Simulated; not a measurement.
# AlGa3N4: a frozen normal mode

The task, for AlGa3N4: trace the energy along mode 4.

Program: an electronic-structure code. Level of theory: DFT r2SCAN, scalar-relativistic, plane waves, PAW. These are calculated values, not measurements.

1 further run of the same task is left out (set aside as unsound or not needed). Runs told in other sessions of the task aren't counted.

## (1) The starting structure

Symmetry: P-43m, No. 215, cubic system. Conventional cell: a = 4.465 Å, b = 4.465 Å, c = 4.465 Å, α = 90.00°, β = 90.00°, γ = 90.00°. Al (site symmetry -43m) has 4 N at 1.89 Å in its first shell of neighbours. Around Ga (site symmetry -42m) lie 4 N at 1.95 Å. N (site symmetry 3m) is surrounded by 1 Al at 1.89 Å and 3 Ga at 1.95 Å.

Structure file:

```cif
data_structure
_symmetry_space_group_name_H-M 'P-43m'
_symmetry_Int_Tables_number 215
_cell_length_a 4.4653
_cell_length_b 4.4653
_cell_length_c 4.4653
_cell_angle_alpha 90.000
_cell_angle_beta 90.000
_cell_angle_gamma 90.000
_cell_volume 89.04
loop_
_atom_site_label
_atom_site_type_symbol
_atom_site_symmetry_multiplicity
_atom_site_Wyckoff_symbol
_atom_site_fract_x
_atom_site_fract_y
_atom_site_fract_z
_atom_site_occupancy
Al1 Al 1 a 0.00000 0.00000 0.00000 1
Ga1 Ga 3 c 0.50000 0.50000 0.00000 1
N1 N 4 e 0.75535 0.75535 0.24465 1
```

It goes back to an entry of the Materials Project, which need not be the stable form.

It is the result of an earlier relaxation at this level (volume 11.13 Å³/atom; gap on the mesh: 2.82 eV).

## (2) The reference cell

The reference gives a free energy of -13457.5507 eV, pressure 0.01 GPa, largest force 0.001 eV/Å and gap on the mesh 2.82 eV. It was computed beforehand with the settings of the runs below.

## (3) Setting up a frozen normal mode

Mode 4 of the phonon run on this cell, counted from the lowest, is frozen in: each atom moves by x times its row below, so x is the largest displacement.

```
atom      ux      uy      uz
 Al1   0.000   0.000   0.000
 Ga2   0.000   0.000   0.000
 Ga3   0.000   0.000  -1.000
 Ga4   0.000   0.000   1.000
  N5   0.295  -0.295   0.000
  N6  -0.295  -0.295   0.000
  N7   0.295   0.295   0.000
  N8  -0.295   0.295   0.000
```

## (4) Point x = -0.200 Å

input.yaml

```yaml
crystal:
  lattice:
    - [4.465344447, 0.0, 0.0]
    - [0.0, 4.465344447, 0.0]
    - [0.0, 0.0, 4.465344447]
  atoms:
    - { symbol: Al, position: [0.0, 0.0, 0.0] }
    - { symbol: Ga, position: [0.5, 0.5, 0.0] }
    - { symbol: Ga, position: [0.5, 0.0, 0.5447893779] }
    - { symbol: Ga, position: [0.0, 0.5, 0.4552106221] }
    - { symbol: "N", position: [0.7421322265, 0.7685698837, 0.2446489449] }
    - { symbol: "N", position: [0.7685698837, 0.2578677735, 0.7553510551] }
    - { symbol: "N", position: [0.2314301163, 0.7421322265, 0.7553510551] }
    - { symbol: "N", position: [0.2578677735, 0.2314301163, 0.2446489449] }
basis:
  ecutwfc: 500
kpoints:
  mp_grid: { grid: [6, 6, 6] }
hamiltonian:
  xc: r2scan
scf:
  occupations: { method: gaussian, width: 0.05 }
output:
  forces: true
  stress: true
  eigenvalues: true
```

On the command line:

```bash
> dft run input.yaml --threads 2 --pin off --max-ram 5120MiB --backend cpu --events-out ev --progress --plain --runs-dir out
```

The program printed (excerpt; [...] marks lines left out):

```text
Warning: RAYON_NUM_THREADS=2 ignored (pool sized by the plan → 2); use --threads N
[...]
Pseudopotentials: kind: paw
Pseudopotential: Al, paw, valence charge 3, recommended cutoff 500 eV (meta_gga), Al.paw
Pseudopotential: Ga, paw, valence charge 13, recommended cutoff 500 eV (meta_gga), Ga.paw
Pseudopotential: N, paw, valence charge 5, recommended cutoff 500 eV (meta_gga), N.paw
Functional definition: r2SCAN
[...]
Crystal: 8 atoms, lattice volume = 89.036 Å³
Basis set: ecut = 500 eV, 2301 PW (Γ), exchange–correlation on 144×144×144 points (64 copies of the dense FFT grid, shifted against one another)
Bands: 39, of which v1, the nominal top of the filled ones, is band 31 counted from 1 (30 counted from 0)
Symmetry: 4 space group operations
Space group: P-4 (ITA 81), of the structure as read, at distance tolerance 4.5e-5 Å
k-points: 44 of 216 (time reversal used)
[...]
SCF iter   1: F=—  HF=-13456.967705 eV  |F-HF|=—  |Δ(HF+E_count)|=         —  Δρ=1.10e-2  dr2=5.09e-2  dr2_τ=4.29e-1  ethr=1.77e-3  ⟨swp⟩=6.7  Hψ=7077  notcnv=0
[...]
SCF iter   8: F=-13457.130886 eV  HF=-13457.130886 eV  |F-HF|=2.41e-8  |Δ(HF+E_count)|=   4.45e-8  Δρ=7.25e-6  dr2=4.93e-8  dr2_τ=2.63e-9  ethr=1.61e-10  ⟨swp⟩=9.1  Hψ=7175  notcnv=0
[...]
SCF converged after 8 iterations
Free energy (F): -13457.130886 eV
[...]
E sigma→0 (E₀):  -13457.130886 eV
Fermi energy:    10.147318 eV
[...]
--- Forces (eV/Å), atoms counted from 1 ---
  atom   1  Al    -0.00000000     0.00000000     0.00000000
  atom   2  Ga    -0.00000000     0.00000000     0.00000000
  atom   3  Ga    -0.00000000     0.00000000    -1.90062428
  atom   4  Ga    -0.00000000     0.00000000     1.90062428
  atom   5  N      0.16207954    -0.14053991     0.03585058
  atom   6  N     -0.14053991    -0.16207954    -0.03585058
  atom   7  N      0.14053991     0.16207954    -0.03585058
  atom   8  N     -0.16207954     0.14053991     0.03585058
[...]
--- Stress (GPa, compression-positive) ---
        0.389980       0.000111       0.000000
       -0.000111       0.389980      -0.000000
        0.000000      -0.000000      -1.438232
  P = ⅓ Tr σ = -0.2194 GPa (-2.194 kbar)
--- Band table (eV; the first three rows and the last of 44) ---
[...]
```

It took 14 s on 2 threads of Intel Xeon Platinum 8375C at 2.90GHz (Ice Lake), shared host; peak memory 0.61 GiB.

## (5) Point x = 0.150 Å

input.yaml

```yaml
crystal:
  lattice:
    - [4.465344447, 0.0, 0.0]
    - [0.0, 4.465344447, 0.0]
    - [0.0, 0.0, 4.465344447]
  atoms:
    - { symbol: Al, position: [0.0, 0.0, 0.0] }
    - { symbol: Ga, position: [0.5, 0.5, 0.0] }
    - { symbol: Ga, position: [0.5, 0.0, 0.4664079666] }
    - { symbol: Ga, position: [0.0, 0.5, 0.5335920334] }
    - { symbol: "N", position: [0.7652651765, 0.7454369337, 0.2446489449] }
    - { symbol: "N", position: [0.7454369337, 0.2347348235, 0.7553510551] }
    - { symbol: "N", position: [0.2545630663, 0.7652651765, 0.7553510551] }
    - { symbol: "N", position: [0.2347348235, 0.2545630663, 0.2446489449] }
basis:
  ecutwfc: 500
kpoints:
  mp_grid: { grid: [6, 6, 6] }
hamiltonian:
  xc: r2scan
scf:
  occupations: { method: gaussian, width: 0.05 }
output:
  forces: true
  stress: true
  eigenvalues: true
```

On the command line:

```bash
> dft run input.yaml --threads 2 --pin off --max-ram 5120MiB --backend cpu --events-out ev --progress --plain --runs-dir out
```

The program printed (excerpt; [...] marks lines left out):

```text
Warning: RAYON_NUM_THREADS=2 ignored (pool sized by the plan → 2); use --threads N
[...]
[... 5 set-up lines as earlier in the session ...]
[...]
Crystal: 8 atoms, lattice volume = 89.036 Å³
Basis set: ecut = 500 eV, 2301 PW (Γ), exchange–correlation on 144×144×144 points (64 copies of the dense FFT grid, shifted against one another)
Bands: 39, of which v1, the nominal top of the filled ones, is band 31 counted from 1 (30 counted from 0)
[... 2 set-up lines as earlier in the session ...]
k-points: 44 of 216 (time reversal used)
[...]
SCF converged after 8 iterations
Free energy (F): -13457.313572 eV
[...]
E sigma→0 (E₀):  -13457.313572 eV
Fermi energy:    10.167531 eV
[...]
--- Forces (eV/Å), atoms counted from 1 ---
  atom   1  Al    -0.00000000     0.00000000     0.00000000
  atom   2  Ga    -0.00000000     0.00000000     0.00000000
  atom   3  Ga    -0.00000000     0.00000000     1.45104814
  atom   4  Ga    -0.00000000     0.00000000    -1.45104814
  atom   5  N     -0.09688575     0.10866317     0.02150032
  atom   6  N      0.10866317     0.09688575    -0.02150032
  atom   7  N     -0.10866317    -0.09688575    -0.02150032
  atom   8  N      0.09688575    -0.10866317     0.02150032
[...]
--- Stress (GPa, compression-positive) ---
        0.228528      -0.000096       0.000000
        0.000096       0.228528      -0.000000
        0.000000      -0.000000      -0.827744
  P = ⅓ Tr σ = -0.1236 GPa (-1.236 kbar)
--- Band table (eV; the first three rows and the last of 44) ---
[...]
```

Run time: 21 s. Hardware: 2 threads of Intel Xeon Platinum 8375C at 2.90GHz (Ice Lake), shared host; peak memory 0.62 GiB.

## (6) At x = -0.100 Å

input.yaml

```yaml
crystal:
  lattice:
    - [4.465344447, 0.0, 0.0]
    - [0.0, 4.465344447, 0.0]
    - [0.0, 0.0, 4.465344447]
  atoms:
    - { symbol: Al, position: [0.0, 0.0, 0.0] }
    - { symbol: Ga, position: [0.5, 0.5, 0.0] }
    - { symbol: Ga, position: [0.5, 0.0, 0.522394689] }
    - { symbol: Ga, position: [0.0, 0.5, 0.477605311] }
    - { symbol: "N", position: [0.7487416408, 0.7619604694, 0.2446489449] }
    - { symbol: "N", position: [0.7619604694, 0.2512583592, 0.7553510551] }
    - { symbol: "N", position: [0.2380395306, 0.7487416408, 0.7553510551] }
    - { symbol: "N", position: [0.2512583592, 0.2380395306, 0.2446489449] }
basis:
  ecutwfc: 500
kpoints:
  mp_grid: { grid: [6, 6, 6] }
hamiltonian:
  xc: r2scan
scf:
  occupations: { method: gaussian, width: 0.05 }
output:
  forces: true
  stress: true
  eigenvalues: true
```

On the command line:

```bash
> dft run input.yaml --threads 2 --pin off --max-ram 5120MiB --backend cpu --events-out ev --progress --plain --runs-dir out
```

The program printed (excerpt; [...] marks lines left out):

```text
Warning: RAYON_NUM_THREADS=2 ignored (pool sized by the plan → 2); use --threads N
[...]
[... 5 set-up lines as earlier in the session ...]
[...]
Crystal: 8 atoms, lattice volume = 89.036 Å³
Basis set: ecut = 500 eV, 2301 PW (Γ), exchange–correlation on 144×144×144 points (64 copies of the dense FFT grid, shifted against one another)
Bands: 39, of which v1, the nominal top of the filled ones, is band 31 counted from 1 (30 counted from 0)
[... 2 set-up lines as earlier in the session ...]
k-points: 44 of 216 (time reversal used)
[...]
SCF converged after 8 iterations
Free energy (F): -13457.445004 eV
[...]
E sigma→0 (E₀):  -13457.445004 eV
Fermi energy:    10.182008 eV
[...]
--- Forces (eV/Å), atoms counted from 1 ---
  atom   1  Al    -0.00000000     0.00000000     0.00000000
  atom   2  Ga    -0.00000000     0.00000000     0.00000000
  atom   3  Ga    -0.00000000     0.00000000    -0.97994675
  atom   4  Ga    -0.00000000     0.00000000     0.97994675
  atom   5  N      0.06564327    -0.06092219     0.01018988
  atom   6  N     -0.06092219    -0.06564327    -0.01018988
  atom   7  N      0.06092219     0.06564327    -0.01018988
  atom   8  N     -0.06564327     0.06092219     0.01018988
[...]
--- Stress (GPa, compression-positive) ---
        0.108215       0.000071       0.000000
       -0.000071       0.108215      -0.000000
        0.000000      -0.000000      -0.370485
  P = ⅓ Tr σ = -0.0514 GPa (-0.514 kbar)
--- Band table (eV; the first three rows and the last of 44) ---
[...]
```

It took 17 s on 2 threads of Intel Xeon Platinum 8375C at 2.90GHz (Ice Lake), shared host; peak memory 0.63 GiB.

## (7) x = 0.050 Å

input.yaml

```yaml
crystal:
  lattice:
    - [4.465344447, 0.0, 0.0]
    - [0.0, 4.465344447, 0.0]
    - [0.0, 0.0, 4.465344447]
  atoms:
    - { symbol: Al, position: [0.0, 0.0, 0.0] }
    - { symbol: Ga, position: [0.5, 0.5, 0.0] }
    - { symbol: Ga, position: [0.5, 0.0, 0.4888026555] }
    - { symbol: Ga, position: [0.0, 0.5, 0.5111973445] }
    - { symbol: "N", position: [0.7586557622, 0.752046348, 0.2446489449] }
    - { symbol: "N", position: [0.752046348, 0.2413442378, 0.7553510551] }
    - { symbol: "N", position: [0.247953652, 0.7586557622, 0.7553510551] }
    - { symbol: "N", position: [0.2413442378, 0.247953652, 0.2446489449] }
basis:
  ecutwfc: 500
kpoints:
  mp_grid: { grid: [6, 6, 6] }
hamiltonian:
  xc: r2scan
scf:
  occupations: { method: gaussian, width: 0.05 }
output:
  forces: true
  stress: true
  eigenvalues: true
  write_density: true
  write_potential: true
  elf: true
  volumetric_format: npy
```

On the command line:

```bash
> dft run input.yaml --threads 2 --pin off --max-ram 5120MiB --backend cpu --events-out ev --progress --plain --runs-dir out
```

The program printed (excerpt; [...] marks lines left out):

```text
Warning: RAYON_NUM_THREADS=2 ignored (pool sized by the plan → 2); use --threads N
[...]
[... 5 set-up lines as earlier in the session ...]
[...]
Crystal: 8 atoms, lattice volume = 89.036 Å³
Basis set: ecut = 500 eV, 2301 PW (Γ), exchange–correlation on 144×144×144 points (64 copies of the dense FFT grid, shifted against one another)
Bands: 39, of which v1, the nominal top of the filled ones, is band 31 counted from 1 (30 counted from 0)
[... 2 set-up lines as earlier in the session ...]
k-points: 44 of 216 (time reversal used)
[...]
SCF converged after 8 iterations
Free energy (F): -13457.524251 eV
[...]
E sigma→0 (E₀):  -13457.524251 eV
Fermi energy:    10.190771 eV
[...]
--- Forces (eV/Å), atoms counted from 1 ---
  atom   1  Al    -0.00000000     0.00000000     0.00000000
  atom   2  Ga    -0.00000000     0.00000000     0.00000000
  atom   3  Ga    -0.00000000     0.00000000     0.49382899
  atom   4  Ga    -0.00000000     0.00000000    -0.49382899
  atom   5  N     -0.02985476     0.03022680     0.00297758
  atom   6  N      0.03022680     0.02985476    -0.00297758
  atom   7  N     -0.03022680    -0.02985476    -0.00297758
  atom   8  N      0.02985476    -0.03022680     0.00297758
[...]
--- Stress (GPa, compression-positive) ---
        0.033693      -0.000038       0.000000
        0.000038       0.033693      -0.000000
        0.000000      -0.000000      -0.087412
  P = ⅓ Tr σ = -0.0067 GPa (-0.067 kbar)
--- Band table (eV; the first three rows and the last of 44) ---
[...]
```

Run time: 18 s. Hardware: 2 threads of Intel Xeon Platinum 8375C at 2.90GHz (Ice Lake), shared host; peak memory 0.62 GiB.

Density in a lattice plane of the grid's cell (edges 4.47 and 4.47 Å, at 0.000 of the third edge), which holds Al and Ga.

Values in e/Å³, 12 rows by 12 columns:
```
 0.07  0.11  0.21  0.20  0.13  0.07  0.03  0.07  0.13  0.20  0.21  0.11
 0.15  0.21  0.30  0.28  0.20  0.12  0.08  0.12  0.20  0.28  0.30  0.21
 0.15  0.20  0.28  0.32  0.28  0.22  0.18  0.22  0.28  0.32  0.28  0.20
 0.09  0.12  0.20  0.28  0.36  0.52  0.67  0.52  0.36  0.28  0.20  0.12
 0.04  0.07  0.12  0.23  0.57  3.33  9.14  3.33  0.57  0.23  0.12  0.07
-0.01  0.03  0.08  0.20  0.86 12.57 41.91 12.57  0.86  0.20  0.08  0.03
 0.04  0.06  0.12  0.23  0.67  5.73 17.36  5.73  0.67  0.23  0.12  0.06
 0.09  0.12  0.19  0.28  0.40  0.76  1.18  0.76  0.40  0.28  0.19  0.12
 0.15  0.19  0.27  0.30  0.28  0.25  0.24  0.25  0.28  0.30  0.27  0.19
 0.15  0.21  0.28  0.26  0.19  0.13  0.10  0.13  0.19  0.26  0.28  0.21
 0.07  0.11  0.21  0.19  0.12  0.07  0.04  0.07  0.12  0.19  0.21  0.11
 0.06  0.07  0.15  0.15  0.09  0.05  0.00  0.05  0.09  0.15  0.15  0.07
```
Columns run along the first of these edges and rows up along the second, over one cell in 12 and 12 even steps from the bottom left corner. Atoms in the plane (fractional): Al at (0.00, 0.00), Ga at (0.50, 0.49).

ELF in the same plane.

Values, 12 rows by 12 columns:
```
0.01 0.03 0.35 0.35 0.19 0.06 0.02 0.06 0.19 0.35 0.35 0.03
0.08 0.34 0.67 0.62 0.41 0.16 0.07 0.16 0.41 0.62 0.67 0.34
0.13 0.34 0.61 0.62 0.48 0.22 0.13 0.22 0.48 0.62 0.61 0.34
0.07 0.18 0.40 0.47 0.31 0.20 0.17 0.20 0.31 0.47 0.40 0.18
0.03 0.06 0.16 0.23 0.20 0.11 0.04 0.11 0.20 0.23 0.16 0.06
0.00 0.02 0.07 0.14 0.17 0.04 0.15 0.04 0.17 0.14 0.07 0.02
0.03 0.06 0.16 0.21 0.20 0.08 0.02 0.08 0.20 0.21 0.16 0.06
0.07 0.17 0.38 0.43 0.27 0.20 0.16 0.20 0.27 0.43 0.38 0.17
0.13 0.33 0.59 0.59 0.43 0.21 0.16 0.21 0.43 0.59 0.59 0.33
0.08 0.32 0.64 0.58 0.38 0.16 0.09 0.16 0.38 0.58 0.64 0.32
0.01 0.03 0.31 0.31 0.16 0.06 0.03 0.06 0.16 0.31 0.31 0.03
0.05 0.01 0.08 0.13 0.07 0.03 0.00 0.03 0.07 0.13 0.08 0.01
```
Columns run along the first of these edges and rows up along the second, over one cell in 12 and 12 even steps from the bottom left corner. Atoms in the plane (fractional): Al at (0.00, 0.00), Ga at (0.50, 0.49).

Both are smooth fields of the valence electrons: close to the nuclei they are not physical.

Outside the cores ELF peaks at 0.90 on the N–Al line, 0.9 Å from N; 0.84 on the N–Ga line, 0.7 Å from N; 0.84 in the shell around N, 0.6 Å from N.

## (8) x = 0.175 Å

input.yaml

```yaml
crystal:
  lattice:
    - [4.465344447, 0.0, 0.0]
    - [0.0, 4.465344447, 0.0]
    - [0.0, 0.0, 4.465344447]
  atoms:
    - { symbol: Al, position: [0.0, 0.0, 0.0] }
    - { symbol: Ga, position: [0.5, 0.5, 0.0] }
    - { symbol: Ga, position: [0.5, 0.0, 0.4608092943] }
    - { symbol: Ga, position: [0.0, 0.5, 0.5391907057] }
    - { symbol: "N", position: [0.7669175301, 0.7437845801, 0.2446489449] }
    - { symbol: "N", position: [0.7437845801, 0.2330824699, 0.7553510551] }
    - { symbol: "N", position: [0.2562154199, 0.7669175301, 0.7553510551] }
    - { symbol: "N", position: [0.2330824699, 0.2562154199, 0.2446489449] }
basis:
  ecutwfc: 500
kpoints:
  mp_grid: { grid: [6, 6, 6] }
hamiltonian:
  xc: r2scan
scf:
  occupations: { method: gaussian, width: 0.05 }
output:
  forces: true
  stress: true
  eigenvalues: true
  write_density: true
  write_potential: true
  elf: true
  volumetric_format: npy
```

On the command line:

```bash
> dft run input.yaml --threads 2 --pin off --max-ram 5120MiB --backend cpu --events-out ev --progress --plain --runs-dir out
```

The program printed (excerpt; [...] marks lines left out):

```text
[...]
SCF converged after 8 iterations
Free energy (F): -13457.228566 eV
[...]
E sigma→0 (E₀):  -13457.228566 eV
Fermi energy:    10.158147 eV
[...]
--- Forces (eV/Å), atoms counted from 1 ---
  atom   1  Al    -0.00000000     0.00000000     0.00000000
  atom   2  Ga    -0.00000000     0.00000000     0.00000000
  atom   3  Ga    -0.00000000     0.00000000     1.67889388
  atom   4  Ga    -0.00000000     0.00000000    -1.67889388
  atom   5  N     -0.11759932     0.13391641     0.02837564
  atom   6  N      0.13391641     0.11759932    -0.02837564
  atom   7  N     -0.13391641    -0.11759932    -0.02837564
  atom   8  N      0.11759932    -0.13391641     0.02837564
[...]
--- Stress (GPa, compression-positive) ---
        0.304441      -0.000105       0.000000
        0.000105       0.304441      -0.000000
        0.000000      -0.000000      -1.115394
  P = ⅓ Tr σ = -0.1688 GPa (-1.688 kbar)
--- Band table (eV; the first three rows and the last of 44) ---
[...]
```

It took 22 s on 2 threads of Intel Xeon Platinum 8375C at 2.90GHz (Ice Lake), shared host; peak memory 0.62 GiB.

Density in a lattice plane of the grid's cell (edges 4.47 and 4.47 Å, at 0.000 of the third edge), which holds Al and Ga.

Values in e/Å³, 12 rows by 12 columns:
```
 0.07  0.11  0.23  0.21  0.14  0.08  0.07  0.08  0.14  0.21  0.23  0.11
 0.15  0.22  0.31  0.31  0.21  0.13  0.11  0.13  0.21  0.31  0.31  0.22
 0.15  0.20  0.29  0.34  0.29  0.20  0.18  0.20  0.29  0.34  0.29  0.20
 0.09  0.12  0.20  0.28  0.33  0.37  0.42  0.37  0.33  0.28  0.20  0.12
 0.04  0.07  0.12  0.22  0.46  1.59  3.55  1.59  0.46  0.22  0.12  0.07
 0.01  0.04  0.09  0.20  0.79 10.05 32.77 10.05  0.79  0.20  0.09  0.04
 0.04  0.06  0.11  0.23  0.79  9.50 30.79  9.50  0.79  0.23  0.11  0.06
 0.09  0.12  0.19  0.28  0.47  1.39  2.91  1.39  0.47  0.28  0.19  0.12
 0.15  0.19  0.26  0.29  0.30  0.33  0.39  0.33  0.30  0.29  0.26  0.19
 0.15  0.20  0.27  0.25  0.19  0.15  0.15  0.15  0.19  0.25  0.27  0.20
 0.07  0.10  0.20  0.18  0.12  0.08  0.08  0.08  0.12  0.18  0.20  0.10
 0.05  0.07  0.15  0.16  0.10  0.06  0.04  0.06  0.10  0.16  0.15  0.07
```
Columns run along the first of these edges and rows up along the second, over one cell in 12 and 12 even steps from the bottom left corner. Atoms in the plane (fractional): Al at (0.00, 0.00), Ga at (0.50, 0.46).

ELF in the same plane.

Ten even steps from '0' (0.01) to '9' (0.71):
```
000023321100000112332000
001467653210001235676410
014799875310001357899741
125899987421012478999852
124789987531113578998742
113578876432123467887531
012356654322222345665321
000123432221112223432100
000012222210001222221000
000001122100100122110000
000012222101110122221000
000123322100000122332100
001345433211111233454310
113466653322222335666431
124678765322222356787642
124788765322222356788742
013677654221112245677631
000345432110001123454300
000012211000000011221000
000011110000000001111000
```
Columns run along the first of these edges and rows up along the second, over one cell in 24 and 20 even steps from the bottom left corner. Atoms in the plane (fractional): Al at (0.00, 0.00), Ga at (0.50, 0.46).

Both are smooth fields of the valence electrons: close to the nuclei they are not physical.

Outside the cores ELF peaks at 0.90 on the N–Al line, 0.8 Å from N; 0.86 on the N–Ga line, 0.7 Å from N; 0.84 in the shell around N, 0.6 Å from N.

(Part 1 of 2 ends here.)
